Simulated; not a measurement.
**GaClF (quartet): inputs that go wrong**

2 inputs are run for GaClF (quartet) as typed; the log has to tell whether the result can be used and what must change.

Method: the settings change from run to run; program: unnamed code, Gaussian basis.

44 further runs of the same task are left out: 16 for a known fault of the program, 12 that didn't finish, 16 set aside as unsound or not needed. Runs told in other sessions of the task aren't counted.

### Step 1. The geometry

The geometry is a PBE0/def2-TZVP stationary point (not a proven minimum). No spin-orbit coupling is included. The filled d shell of Ga may be among the frozen orbitals whatever the setting's name suggests.

3 atoms, charge 0, spin multiplicity 4.

Atoms are counted from 1 here; the program's logs count them from 0.

Bond lengths: Cl1–Ga2 2.347 Å, Ga2–F3 1.877 Å. Angles: Cl1–Ga2–F3 66.2°.

### Step 2. Attempt 1

Contents of in.yaml:

```yaml
crystal:
  periodic: [false, false, false]
  atoms:
    - {symbol: Cl, position_ang: [0.000000, 0.223736, 1.567027]}
    - {symbol: Ga, position_ang: [0.000000, 0.282224, -0.779302]}
    - {symbol: F, position_ang: [0.000000, -1.453259, -0.064245]}
basis:
  gaussian: {orbitals: 6-31G}
correlation: {active_space: {window: {electrons: 5, orbitals: 5}}}
magnetization: {spin_polarized: true, initial_magnetization: 3}
```

Command:

```
$ dft run in.yaml --threads 1 --pin off --events-out ev --progress --plain --max-ram 2393MiB
```

What it wrote:

```text
Error: invalid value for `correlation.active_space`: it starts from restricted Hartree–Fock orbitals; set hamiltonian.xc: hf without magnetization.spin_polarized
```

It took 0.03 s on 1 thread of Arm Neoverse V1, shared host.

Diagnosis: The run was refused. An active space is asked on unrestricted orbitals. To mend it, drop spin_polarized: true.

### Step 3. Attempt 2

Contents of in.yaml:

```yaml
crystal:
  periodic: [false, false, false]
  atoms:
    - {symbol: Cl, position_ang: [0.000000, 0.223736, 1.567027]}
    - {symbol: Ga, position_ang: [0.000000, 0.282224, -0.779302]}
    - {symbol: F, position_ang: [0.000000, -1.453259, -0.064245]}
basis:
  gaussian: {orbitals: cc-pVDZ}
magnetization: {spin_polarized: false, initial_magnetization: 3}
correlation: {method: sc_nevpt2, electrons: valence, active_space: {window: {electrons: 5, orbitals: 5}, states: [{multiplicity: 4, irrep: 12, weights: [1]}]}}
accuracy: high
```

The command is unchanged.

What it wrote:

```text
Functional definition: HF
  name "HF"
  cite "Fock, Z. Phys. 61, 126 (1930) doi:10.1007/BF01340294"
  parent pbe
  exchange = exact_x
  correlation = 0
the irreps are read with x along [0.000, 1.000, 0.000], y along [0.000, 0.000, 1.000] and z along [1.000, 0.000, 0.000] of the geometry given
1232 factors; integrals over basis functions are off by at most 4.4e-9 eV
mean field evaluation 1: about -67537.5878 eV, gradient 2.6e1 eV
mean field evaluation 2: about -67537.6401 eV, gradient 2.7e1 eV
mean field evaluation 4: about -67539.9185 eV, gradient 4.1e0 eV
mean field evaluation 8: about -67540.0870 eV, gradient 1.5e0 eV
mean field evaluation 16: about -67540.1068 eV, gradient 8.9e-9 eV
mean field evaluation 32: about -67540.1057 eV, gradient 9.0e-2 eV
mean field evaluation 64: about -67538.9936 eV, gradient 1.6e-2 eV
mean field evaluation 96: about -67538.4769 eV, gradient 7.9e-1 eV
mean field evaluation 128: about -67533.2053 eV, gradient 4.0e1 eV
mean field evaluation 160: about -67534.4712 eV, gradient 7.8e0 eV
mean field evaluation 192: about -67538.3953 eV, gradient 1.7e-4 eV
mean field evaluation 224: about -67540.1061 eV, gradient 2.2e-1 eV
mean field -67540.10681975 eV, -2482.0531452970 hartree, gradient 2.0e-8 eV, S^2 3.750000; 17 other end points of the search recorded, 0 dependent functions left out
reference -67540.10681975 eV, -2482.0531452970 hartree; 30, 27 occupied and 29, 32 virtual orbitals, 1232 factors
Error: the irrep 12 is not accepted for these orbitals, which take A', A'', or 1 to 2
```

It took 15 s on 1 thread of Arm Neoverse V1, shared host.

What is wrong: The run stopped with an error. The symmetry label isn't among those of the (sub)group in which the program labels its orbitals. To mend it, name an irrep that the log lists.

### Step 4. Summary

```tsv
attempt	level	ended	cause	time
1	CASSCF(5,5)/6-31G	refused	an active space is asked on unrestricted orbitals	0.03 s
2	NEVPT2(5,5)/cc-pVDZ	stopped by an error	the symmetry label isn't among those of the (sub)group in which the program labels its orbitals	15 s
```

1 refused, 1 stopped by an error.
